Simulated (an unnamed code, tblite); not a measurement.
# [MnNF4]2-: spin states and exact exchange

Is the singlet the ground state of [MnNF4]2-? Other spin states are computed and compared level by level.

The runs use the unnamed code, Gaussian basis; as each input shows.

Levels to be run: triplet, relaxed (GFN1-xTB, GFN2-xTB, PBE0-D4/def2-TZVPD, PBE-D4/def2-TZVPD, r2SCAN-D4/def2-TZVPD, PBE-QIDH/def2-TZVPD, LDA/def2-TZVPD, B2PLYP/def2-TZVPD, ωB97M-V/def2-TZVPD, r2SCAN0-D4/def2-TZVPD, HF/STO-3G, RPA/def2-SVPD); broken-symmetry singlet, at the geometry of the singlet (PBE0-D4/def2-TZVPD, PBE-D4/def2-TZVPD, r2SCAN-D4/def2-TZVPD); the singlet's energies come from earlier runs.

### Step 1. The structure

The geometry is that of the singlet, from an earlier relaxation (PBE0-D4/def2-SVPD).

6 atoms, charge -2, spin multiplicity 1.

Atoms are counted from 1 here; the program's logs count them from 0.

Bond lengths: Mn1–N2 1.477 Å, Mn1–F3 1.894 Å, Mn1–F4 1.894 Å, Mn1–F5 1.894 Å, Mn1–F6 1.894 Å. Angles: N2–Mn1–F3 106.0°, N2–Mn1–F4 106.0°, N2–Mn1–F5 106.0°, N2–Mn1–F6 106.0°, F3–Mn1–F4 85.6°, F3–Mn1–F5 148.0°, F3–Mn1–F6 85.6°, F4–Mn1–F5 85.6°, F4–Mn1–F6 148.0°, F5–Mn1–F6 85.6°.

Formally the metal is d2. No spin-orbit coupling is included. The ion is computed in the gas phase, without counter-ions or solvent.

### Step 2. Relaxing the triplet

in.yaml

```yaml
crystal:
  periodic: [false, false, false]
  atoms:
    - {symbol: Mn, position_ang: [0.000170, -0.000394, 0.102119]}
    - {symbol: N, position_ang: [0.002631, -0.006197, 1.579069]}
    - {symbol: F, position_ang: [1.820317, 0.013785, -0.423013]}
    - {symbol: F, position_ang: [-0.012874, 1.822440, -0.413377]}
    - {symbol: F, position_ang: [-1.821713, -0.010519, -0.417047]}
    - {symbol: F, position_ang: [0.011470, -1.819116, -0.427741]}
basis:
  gaussian: {orbitals: def2-SVPD}
total_charge: -2
magnetization: {spin_polarized: true, initial_magnetization: 2}
hamiltonian: {xc: pbe0, dispersion: d4}
scf: {lower_state_search: "off"}
output: {orbitals: {seedname: orbitals}}
relax: {f_tol: 0.02, max_steps: 100}
```

Started as:

```bash
> dft run in.yaml --threads 4 --pin off --events-out ev --progress --plain --max-ram 3916MiB
```

The program printed, cut to the lines that bear on the results:

```text
Functional definition: PBE0
  name "PBE0"
  cite "Adamo & Barone, J. Chem. Phys. 110, 6158 (1999) doi:10.1063/1.478522"
  cite "Perdew, Burke & Ernzerhof, Phys. Rev. Lett. 77, 3865 (1996) doi:10.1103/PhysRevLett.77.3865"
  parent pbe
[...]
1524 factors; integrals over basis functions are off by at most 3.0e-4 eV
[...]
mean field -43648.05617107 eV, -1604.0364785717 hartree, gradient 5.4e-6 eV, S^2 2.415920; 0 other end points of the search recorded, 0 dependent functions left out
[...]
reference -43648.05620925 eV, -1604.0364799748 hartree; 36, 34 occupied and 110, 112 virtual orbitals, 1524 factors
relax step   1: F+E_penalty+E_count = -43648.19280113 eV  Δ(F+E_penalty+E_count) = +0.000e0 eV  max|allowed force component| = 2.893e0 eV/Å  Δτ_max = 0.0000 Å  (72 SCF iters, accepted)
[...]
relax step   5: F+E_penalty+E_count = -43648.54764801 eV  Δ(F+E_penalty+E_count) = -1.743e-2 eV  max|allowed force component| = 4.406e-2 eV/Å  Δτ_max = 0.0446 Å  (26 SCF iters, accepted)
[...]
relax step   9: F+E_penalty+E_count = -43648.55381897 eV  Δ(F+E_penalty+E_count) = -5.345e-3 eV  max|allowed force component| = 2.833e-1 eV/Å  Δτ_max = 0.0593 Å  (33 SCF iters, accepted)
[...]
relax step  13: F+E_penalty+E_count = -43648.87036354 eV  Δ(F+E_penalty+E_count) = +6.280e-3 eV  max|allowed force component| = 2.979e-1 eV/Å  Δτ_max = 0.1708 Å  (26 SCF iters, rejected (line search))
[...]
relax step  15: F+E_penalty+E_count = -43648.90262857 eV  Δ(F+E_penalty+E_count) = -3.804e-3 eV  max|allowed force component| = 2.016e-2 eV/Å  Δτ_max = 0.0369 Å  (28 SCF iters, accepted)
[...]
relax step  16: F+E_penalty+E_count = -43648.90264984 eV  Δ(F+E_penalty+E_count) = -2.127e-5 eV  max|allowed force component| = 1.292e-2 eV/Å  Δτ_max = 0.0024 Å  (22 SCF iters, accepted)
Total energy: -43648.90268926 eV, -1604.0675875413 hartree
Atom 0 at     0.000109    -0.000208     0.066941 Å, force     0.000006    -0.001242    -0.012918 eV/Å
Atom 1 at     0.002971    -0.007130     1.782911 Å, force    -0.000016     0.000265    -0.006083 eV/Å
Atom 2 at     1.938662     0.011926     0.179584 Å, force    -0.005402     0.000319     0.004373 eV/Å
Atom 3 at    -0.012326     1.575017    -1.101090 Å, force     0.000011    -0.002753     0.005176 eV/Å
Atom 4 at    -1.938053    -0.013985     0.185943 Å, force     0.005420     0.000399     0.004345 eV/Å
Atom 5 at     0.008637    -1.565622    -1.114278 Å, force    -0.000018     0.003012     0.005106 eV/Å
Dipole moment:     0.000659    -0.001486     0.397602 e Å
Checks for a lower state left out: stability, starts, cluster_reference, orbital_swaps, neighbouring_geometries, increment
```

Wall time 30 s (4 threads of Intel Xeon 6975P-C, shared host); peak memory 0.55 GiB.

Step by step: (the energy doesn't fall at every step)

| step | energy from step 1 (eV) | largest force component (eV/Å) |
| --- | --- | --- |
| 1 | 0.0000 | 2.8932 |
| 2 | -0.1962 | 2.0028 |
| 3 | -0.3182 | 1.0052 |
| 4 | -0.3374 | 0.2928 |
| 5 | -0.3548 | 0.0441 |
| 6 | -0.3552 | 0.0149 |
| 7 | -0.3553 | 0.0045 |
| 8 | -0.3557 | 0.0850 |
| 9 | -0.3610 | 0.2833 |
| 10 | -0.4360 | 0.5876 |
| 11 | -0.5913 | 0.2287 |
| 12 | -0.6838 | 0.2969 |
| 13 | -0.6776 | 0.2979 |
| 14 | -0.7060 | 0.1476 |
| 15 | -0.7098 | 0.0202 |
| 16 | -0.7098 | 0.0129 |

The force was under the threshold of 0.02 eV/Å already at step 6, but the program went on to step 16.

Close pairs (by a distance rule), those that changed most:

| bond | before (Å) | after (Å) | change (Å) |
| --- | --- | --- | --- |
| Mn1–N2 | 1.477 | 1.716 | +0.239 |
| Mn1–F6 | 1.894 | 1.961 | +0.067 |
| Mn1–F4 | 1.894 | 1.961 | +0.067 |
| Mn1–F5 | 1.894 | 1.942 | +0.047 |
| Mn1–F3 | 1.894 | 1.942 | +0.047 |

### Step 3. Triplet, first pass, PBE0-D4/def2-SVP

start.molden holds the orbitals of an earlier run on this state, given as this run's starting guess.

in.yaml

```yaml
crystal:
  periodic: [false, false, false]
  atoms:
    - {symbol: Mn, position_ang: [0.000109, -0.000208, 0.066941]}
    - {symbol: N, position_ang: [0.002971, -0.007130, 1.782911]}
    - {symbol: F, position_ang: [1.938662, 0.011926, 0.179584]}
    - {symbol: F, position_ang: [-0.012326, 1.575017, -1.101090]}
    - {symbol: F, position_ang: [-1.938053, -0.013985, 0.185943]}
    - {symbol: F, position_ang: [0.008637, -1.565622, -1.114278]}
basis:
  gaussian: {orbitals: def2-SVP, initial_orbitals: start.molden}
total_charge: -2
magnetization: {spin_polarized: true, initial_magnetization: 2}
hamiltonian: {xc: pbe0, dispersion: d4}
output: {orbitals: {seedname: orbitals}}
```

The command is unchanged.

The program printed, cut to the lines that bear on the results:

```text
Functional definition: PBE0
  name "PBE0"
  cite "Adamo & Barone, J. Chem. Phys. 110, 6158 (1999) doi:10.1063/1.478522"
  cite "Perdew, Burke & Ernzerhof, Phys. Rev. Lett. 77, 3865 (1996) doi:10.1103/PhysRevLett.77.3865"
  parent pbe
[...]
1007 factors; integrals over basis functions are off by at most 9.2e-4 eV
[...]
mean field -43645.29165983 eV, -1603.9348846574 hartree, gradient 1.9e-5 eV, S^2 3.457805; 8 other end points of the search recorded, 0 dependent functions left out
reference -43645.29171860 eV, -1603.9348868171 hartree; 36, 34 occupied and 65, 67 virtual orbitals, 1007 factors
Total energy: -43645.42062153 eV, -1603.9396239125 hartree
```

Wall time 10 s (4 threads of Intel Xeon 6975P-C, shared host).

Report: HOMO 3.80 eV, LUMO 8.09 eV (over both spins); ⟨S²⟩ 3.458 (pure: 2.00); the next solution that the search met lies 1.712 eV higher. Doubts: spin contamination, highest occupied level lies above zero.

### Step 4. Triplet, GFN1-xTB

Tight binding, by tblite at 300 K electronic temperature and without a spin-polarisation term:

```python
tblite.interface.Calculator('GFN1-xTB', numbers, positions, charge=-2, uhf=2).singlepoint()
```

Energy -717.5514 eV.

### Step 5. Triplet, GFN2-xTB

Tight binding, by tblite at 300 K electronic temperature and without a spin-polarisation term:

```python
tblite.interface.Calculator('GFN2-xTB', numbers, positions, charge=-2, uhf=2).singlepoint()
```

Energy -685.1961 eV.

### Step 6. Triplet, PBE0-D4/def2-TZVPD

Edit in.yaml of step 3 so:

```diff
@@ -10,3 +10,3 @@
 basis:
-  gaussian: {orbitals: def2-SVP, initial_orbitals: start.molden}
+  gaussian: {orbitals: def2-TZVPD, initial_orbitals: start.molden}
 total_charge: -2
@@ -14,2 +14,3 @@
 hamiltonian: {xc: pbe0, dispersion: d4}
+scf: {omitted_lower_state_checks: [starts]}
 output: {orbitals: {seedname: orbitals}}
```

The command is unchanged.

The program printed:

```text
Functional definition: PBE0
  name "PBE0"
  cite "Adamo & Barone, J. Chem. Phys. 110, 6158 (1999) doi:10.1063/1.478522"
  cite "Perdew, Burke & Ernzerhof, Phys. Rev. Lett. 77, 3865 (1996) doi:10.1103/PhysRevLett.77.3865"
  parent pbe
  parameter a = 0.25
  parameter kappa = 0.804
  parameter beta = 0.06672455060314922
  exchange = (1 - a)*pbe_x(kappa = kappa, mu = beta*pi^2/3) + a*exact_x
  correlation = pbe_c(beta = beta)
these checks for a lower state are left out or cut short: starts
1509 factors; their error is unknown
mean field evaluation 1: about -43657.6079 eV, gradient 1.8e2 eV
mean field evaluation 2: about -43665.4152 eV, gradient 9.9e0 eV
mean field evaluation 4: about -43666.7342 eV, gradient 1.8e-2 eV
mean field evaluation 8: about -43666.9397 eV, gradient 9.7e-6 eV
mean field -43666.93971220 eV, -1604.7304359086 hartree, gradient 9.7e-6 eV, S^2 3.472017; 0 other end points of the search recorded, 0 dependent functions left out
reference -43666.93975163 eV, -1604.7304373577 hartree; 36, 34 occupied and 209, 211 virtual orbitals, 1509 factors
Total energy: -43667.06865457 eV, -1604.7351744531 hartree
Checks for a lower state left out: starts
```

It took 4.8 s on 4 threads of Intel Xeon 6975P-C, shared host; peak memory 1.1 GiB.

Report: HOMO 2.38 eV, LUMO 6.60 eV (over both spins); ⟨S²⟩ 3.472 (pure: 2.00). Doubts: spin contamination, highest occupied level lies above zero.

### Step 7. Triplet, PBE-D4/def2-TZVPD

Edit in.yaml of step 6 so:

```diff
@@ -13,3 +13,3 @@
 magnetization: {spin_polarized: true, initial_magnetization: 2}
-hamiltonian: {xc: pbe0, dispersion: d4}
+hamiltonian: {xc: pbe, dispersion: d4}
 scf: {omitted_lower_state_checks: [starts]}
```

The command is unchanged.

The program printed:

```text
Functional definition: PBE
  name "PBE"
  cite "Perdew, Burke & Ernzerhof, Phys. Rev. Lett. 77, 3865 (1996) doi:10.1103/PhysRevLett.77.3865"
  parent pbe
  parameter kappa = 0.804
  parameter beta = 0.06672455060314922
  exchange = pbe_x(kappa = kappa, mu = beta*pi^2/3)
  correlation = pbe_c(beta = beta)
these checks for a lower state are left out or cut short: starts
1421 factors; their error is unknown
mean field evaluation 1: about -43667.3346 eV, gradient 9.8e0 eV
mean field evaluation 2: about -43667.9563 eV, gradient 1.1e0 eV
mean field evaluation 4: about -43668.0031 eV, gradient 2.0e-1 eV
mean field evaluation 8: about -43668.0047 eV, gradient 3.7e-5 eV
mean field -43668.00474071 eV, -1604.7695749843 hartree, gradient 3.7e-5 eV, S^2 2.795790; 0 other end points of the search recorded, 0 dependent functions left out
reference -43668.00479365 eV, -1604.7695769298 hartree; 36, 34 occupied and 209, 211 virtual orbitals, 1421 factors
Total energy: -43668.15779017 eV, -1604.7751994482 hartree
Checks for a lower state left out: starts
```

It took 2.2 s on 4 threads of Intel Xeon 6975P-C, shared host.

HOMO 4.48 eV, LUMO 5.74 eV (over both spins); ⟨S²⟩ 2.796 (pure: 2.00). Doubts: spin contamination, highest occupied level lies above zero.

### Step 8. Triplet, r2SCAN-D4/def2-TZVPD

Edit in.yaml of step 7 so:

```diff
@@ -13,3 +13,3 @@
 magnetization: {spin_polarized: true, initial_magnetization: 2}
-hamiltonian: {xc: pbe, dispersion: d4}
+hamiltonian: {xc: r2scan, dispersion: d4}
 scf: {omitted_lower_state_checks: [starts]}
```

The command is unchanged.

The program printed:

```text
Functional definition: r2SCAN
  name "r2SCAN"
  cite "Furness, Kaplan, Ning, Perdew & Sun, J. Phys. Chem. Lett. 11, 8208 (2020) doi:10.1021/acs.jpclett.0c02405"
  cite "Furness, Kaplan, Ning, Perdew & Sun, J. Phys. Chem. Lett. 11, 9248 (2020) doi:10.1021/acs.jpclett.0c03077"
  parent r2scan
  parameter k0 = 0.174
  parameter k1 = 0.065
  parameter a1 = 4.9479
  exchange = r2scan_x(k0 = k0, k1 = k1, a1 = a1)
  correlation = r2scan_c
these checks for a lower state are left out or cut short: starts
1421 factors; their error is unknown
mean field evaluation 1: about -43680.1168 eV, gradient 5.2e0 eV
mean field evaluation 2: about -43680.2716 eV, gradient 3.4e-1 eV
mean field evaluation 4: about -43680.2642 eV, gradient 1.4e-1 eV
mean field evaluation 8: about -43680.2643 eV, gradient 2.9e-5 eV
mean field -43680.26425891 eV, -1605.2201039685 hartree, gradient 2.9e-5 eV, S^2 3.204704; 0 other end points of the search recorded, 0 dependent functions left out
reference -43680.26429041 eV, -1605.2201051259 hartree; 36, 34 occupied and 209, 211 virtual orbitals, 1421 factors
Total energy: -43680.30132973 eV, -1605.2214662958 hartree
Checks for a lower state left out: starts
```

Wall time 4.6 s (4 threads of Intel Xeon 6975P-C, shared host).

HOMO 4.07 eV, LUMO 5.92 eV (over both spins); ⟨S²⟩ 3.205 (pure: 2.00). Doubts: spin contamination, highest occupied level lies above zero.

### Step 9. Triplet, PBE-QIDH/def2-TZVPD

Edit in.yaml of step 8 so:

```diff
@@ -13,4 +13,3 @@
 magnetization: {spin_polarized: true, initial_magnetization: 2}
-hamiltonian: {xc: r2scan, dispersion: d4}
+hamiltonian: {xc: {name: PBE-QIDH}}
 scf: {omitted_lower_state_checks: [starts]}
-output: {orbitals: {seedname: orbitals}}
```

Launched as before.

The program printed, cut to the lines that bear on the results:

```text
Functional definition: PBE-QIDH
  name "PBE-QIDH"
  cite "Brémond, Sancho-García, Pérez-Jiménez & Adamo, J. Chem. Phys. 141, 031101 (2014) doi:10.1063/1.4890314"
  cite "Perdew, Burke & Ernzerhof, Phys. Rev. Lett. 77, 3865 (1996) doi:10.1103/PhysRevLett.77.3865"
[...]
1697 factors; integrals over basis functions are off by at most 1.2e-3 eV
[...]
mean field -43644.16827430 eV, -1603.8936010009 hartree, gradient 3.2e-6 eV, S^2 3.951588; 0 other end points of the search recorded, 0 dependent functions left out
10 core orbitals not correlated: weight in the atoms' cores, before any rotation towards them, 1.000 or more for the frozen orbitals, at most 0.000 for the correlated occupied ones
reference -43644.16829236 eV, -1603.8936016644 hartree; 26, 24 occupied and 209, 211 virtual orbitals, 1697 factors
second order -50.04811695 eV of doubles, -0.00000000 eV of singles
Total energy: -43660.85099801 eV, -1604.5066797891 hartree
Checks for a lower state left out: starts
```

Wall time 7.5 s (4 threads of Intel Xeon 6975P-C, shared host); peak memory 0.93 GiB.

Report: ⟨S²⟩ 3.952 (pure: 2.00). Doubts: spin contamination.

### Step 10. Triplet, LDA/def2-TZVPD

Edit in.yaml of step 9 so:

```diff
@@ -13,3 +13,4 @@
 magnetization: {spin_polarized: true, initial_magnetization: 2}
-hamiltonian: {xc: {name: PBE-QIDH}}
+hamiltonian: {xc: lda}
 scf: {omitted_lower_state_checks: [starts]}
+output: {orbitals: {seedname: orbitals}}
```

Launched as before.

The program printed:

```text
Functional definition: SPW92
  name "SPW92"
  cite "Dirac, Proc. Camb. Phil. Soc. 26, 376 (1930) doi:10.1017/S0305004100016108"
  cite "Slater, Phys. Rev. 81, 385 (1951) doi:10.1103/PhysRev.81.385"
  cite "Perdew & Wang, Phys. Rev. B 45, 13244 (1992) doi:10.1103/PhysRevB.45.13244"
  exchange = slater_x
  correlation = pw_c
these checks for a lower state are left out or cut short: starts
1421 factors; their error is unknown
mean field evaluation 1: about -43540.1661 eV, gradient 4.2e1 eV
mean field evaluation 2: about -43541.2077 eV, gradient 2.2e0 eV
mean field evaluation 4: about -43541.4783 eV, gradient 1.2e-1 eV
mean field evaluation 8: about -43541.4622 eV, gradient 1.6e-5 eV
mean field -43541.46223203 eV, -1600.1192235638 hartree, gradient 1.8e-5 eV, S^2 2.664292; 0 other end points of the search recorded, 0 dependent functions left out
reference -43541.46228189 eV, -1600.1192253961 hartree; 36, 34 occupied and 209, 211 virtual orbitals, 1421 factors
Total energy: -43541.46228189 eV, -1600.1192253961 hartree
Checks for a lower state left out: starts
```

Run time: 1.4 s. Hardware: 4 threads of Intel Xeon 6975P-C, shared host.

From the report: HOMO 4.37 eV, LUMO 5.28 eV (over both spins); ⟨S²⟩ 2.664 (pure: 2.00). Doubts: spin contamination, highest occupied level lies above zero.

### Step 11. Triplet, B2PLYP/def2-TZVPD

Edit in.yaml of step 10 so:

```diff
@@ -13,4 +13,3 @@
 magnetization: {spin_polarized: true, initial_magnetization: 2}
-hamiltonian: {xc: lda}
+hamiltonian: {xc: {name: B2PLYP}}
 scf: {omitted_lower_state_checks: [starts]}
-output: {orbitals: {seedname: orbitals}}
```

Launched as before.

The program printed, cut to the lines that bear on the results:

```text
Functional definition: B2PLYP
  name "B2PLYP"
  cite "Grimme, J. Chem. Phys. 124, 034108 (2006) doi:10.1063/1.2148954"
  cite "Becke, Phys. Rev. A 38, 3098 (1988) doi:10.1103/PhysRevA.38.3098"
  cite "Lee, Yang & Parr, Phys. Rev. B 37, 785 (1988) doi:10.1103/PhysRevB.37.785"
[...]
1697 factors; integrals over basis functions are off by at most 1.2e-3 eV
[...]
mean field -43658.14609388 eV, -1604.4072763960 hartree, gradient 2.6e-6 eV, S^2 3.837888; 0 other end points of the search recorded, 0 dependent functions left out
10 core orbitals not correlated: weight in the atoms' cores, before any rotation towards them, 1.000 or more for the frozen orbitals, at most 0.000 for the correlated occupied ones
reference -43658.14626482 eV, -1604.4072826779 hartree; 26, 24 occupied and 209, 211 virtual orbitals, 1697 factors
second order -54.96488582 eV of doubles, -0.00000000 eV of singles
Total energy: -43672.98678400 eV, -1604.9526616982 hartree
Checks for a lower state left out: starts
```

Wall time 6 s (4 threads of Intel Xeon 6975P-C, shared host); peak memory 0.92 GiB.

Report: ⟨S²⟩ 3.838 (pure: 2.00). Doubts: spin contamination.

### Step 12. Triplet, ωB97M-V/def2-TZVPD

Edit in.yaml of step 11 so:

```diff
@@ -13,3 +13,4 @@
 magnetization: {spin_polarized: true, initial_magnetization: 2}
-hamiltonian: {xc: {name: B2PLYP}}
+hamiltonian: {xc: {name: wB97M-V}}
 scf: {omitted_lower_state_checks: [starts]}
+output: {orbitals: {seedname: orbitals}}
```

Launched as before.

The program printed, cut to the lines that bear on the results:

```text
Functional definition: wB97M-V
  name "wB97M-V"
  cite "Mardirossian & Head-Gordon, J. Chem. Phys. 144, 214110 (2016) doi:10.1063/1.4952647"
  cite "Becke, J. Chem. Phys. 107, 8554 (1997) doi:10.1063/1.475007"
  cite "Vydrov & Van Voorhis, J. Chem. Phys. 133, 244103 (2010) doi:10.1063/1.3521275"
  # Of w^i u^j: cxij and so on, Table III.
[...]
  gx(w, u) = 1 - cx + cx01*u + cx10*w
  gss(w, u) = css00 + css04*u^4 + css10*w + css20*w^2 + css43*w^4*u^3
  gos(w, u) = cos00 + cos10*w + (cos20 + cos21*u)*w^2 + (cos60 + cos61*u)*w^6
[...]
      + integral(e_c_pw_mod_opposite_spin*gos(b97_w_opposite, b97_u_opposite)) + vv10(b, c)
[...]
1433 factors; their error is unknown
327 factors; integrals over basis functions are off by at most 2.0e-5 eV
[...]
mean field -43680.09879201 eV, -1605.2140231720 hartree, gradient 2.5e-5 eV, S^2 3.509432; 0 other end points of the search recorded, 0 dependent functions left out
reference -43680.09885422 eV, -1605.2140254582 hartree; 36, 34 occupied and 209, 211 virtual orbitals, 1433 factors
Total energy: -43680.09885422 eV, -1605.2140254582 hartree
Checks for a lower state left out: starts
```

It took 12 s on 4 threads of Intel Xeon 6975P-C, shared host; peak memory 1.2 GiB.

HOMO -0.10 eV, LUMO 7.49 eV (over both spins); ⟨S²⟩ 3.509 (pure: 2.00). Doubts: spin contamination.

### Step 13. Triplet, r2SCAN0-D4/def2-TZVPD

Edit in.yaml of step 12 so:

```diff
@@ -13,3 +13,3 @@
 magnetization: {spin_polarized: true, initial_magnetization: 2}
-hamiltonian: {xc: {name: wB97M-V}}
+hamiltonian: {xc: {name: r2SCAN0}, dispersion: d4}
 scf: {omitted_lower_state_checks: [starts]}
```

Launched as before.

The program printed, cut to the lines that bear on the results:

```text
Functional definition: r2SCAN0
  name "r2SCAN0"
  cite "Bursch, Neugebauer, Ehlert & Grimme, J. Chem. Phys. 156, 134105 (2022) doi:10.1063/5.0086040"
  cite "Furness, Kaplan, Ning, Perdew & Sun, J. Phys. Chem. Lett. 11, 8208 (2020) doi:10.1021/acs.jpclett.0c02405"
  cite "Furness, Kaplan, Ning, Perdew & Sun, J. Phys. Chem. Lett. 11, 9248 (2020) doi:10.1021/acs.jpclett.0c03077"
  parent r2scan
[...]
1509 factors; their error is unknown
[...]
mean field -43676.76255455 eV, -1605.0914187067 hartree, gradient 2.9e-5 eV, S^2 3.644734; 0 other end points of the search recorded, 0 dependent functions left out
reference -43676.76257786 eV, -1605.0914195634 hartree; 36, 34 occupied and 209, 211 virtual orbitals, 1509 factors
Total energy: -43676.80600813 eV, -1605.0930155964 hartree
Checks for a lower state left out: starts
```

It took 7.5 s on 4 threads of Intel Xeon 6975P-C, shared host; peak memory 1.1 GiB.

Report: HOMO 2.14 eV, LUMO 6.81 eV (over both spins); ⟨S²⟩ 3.645 (pure: 2.00). Doubts: spin contamination, highest occupied level lies above zero.

### Step 14. Triplet, HF/STO-3G

Edit in.yaml of step 13 so:

```diff
@@ -10,6 +10,6 @@
 basis:
-  gaussian: {orbitals: def2-TZVPD, initial_orbitals: start.molden}
+  gaussian: {orbitals: STO-3G}
 total_charge: -2
 magnetization: {spin_polarized: true, initial_magnetization: 2}
-hamiltonian: {xc: {name: r2SCAN0}, dispersion: d4}
+hamiltonian: {xc: hf}
 scf: {omitted_lower_state_checks: [starts]}
```

Launched as before.

The program printed:

```text
Functional definition: HF
  name "HF"
  cite "Fock, Z. Phys. 61, 126 (1930) doi:10.1007/BF01340294"
  parent pbe
  exchange = exact_x
  correlation = 0
these checks for a lower state are left out or cut short: starts
603 factors; integrals over basis functions are off by at most 1.2e-3 eV
mean field evaluation 1: about -42961.8822 eV, gradient 1.0e2 eV
mean field evaluation 2: about -42962.5633 eV, gradient 1.0e2 eV
mean field evaluation 4: about -42999.0516 eV, gradient 8.7e1 eV
mean field evaluation 8: about -43035.8032 eV, gradient 6.0e1 eV
mean field evaluation 16: about -43079.1451 eV, gradient 2.4e0 eV
mean field -43079.19503674 eV, -1583.1312174730 hartree, gradient 2.5e-5 eV, S^2 3.967750; 0 other end points of the search recorded, 0 dependent functions left out
reference -43079.19503674 eV, -1583.1312174730 hartree; 36, 34 occupied and 7, 9 virtual orbitals, 603 factors
Total energy: -43079.19503674 eV, -1583.1312174730 hartree
Checks for a lower state left out: starts
```

Wall time 0.25 s (4 threads of Intel Xeon 6975P-C, shared host).

From the report: HOMO 6.52 eV, LUMO 21.32 eV (over both spins); ⟨S²⟩ 3.968 (pure: 2.00). Doubts: spin contamination, highest occupied level lies above zero.

[end of part 1 of 2]
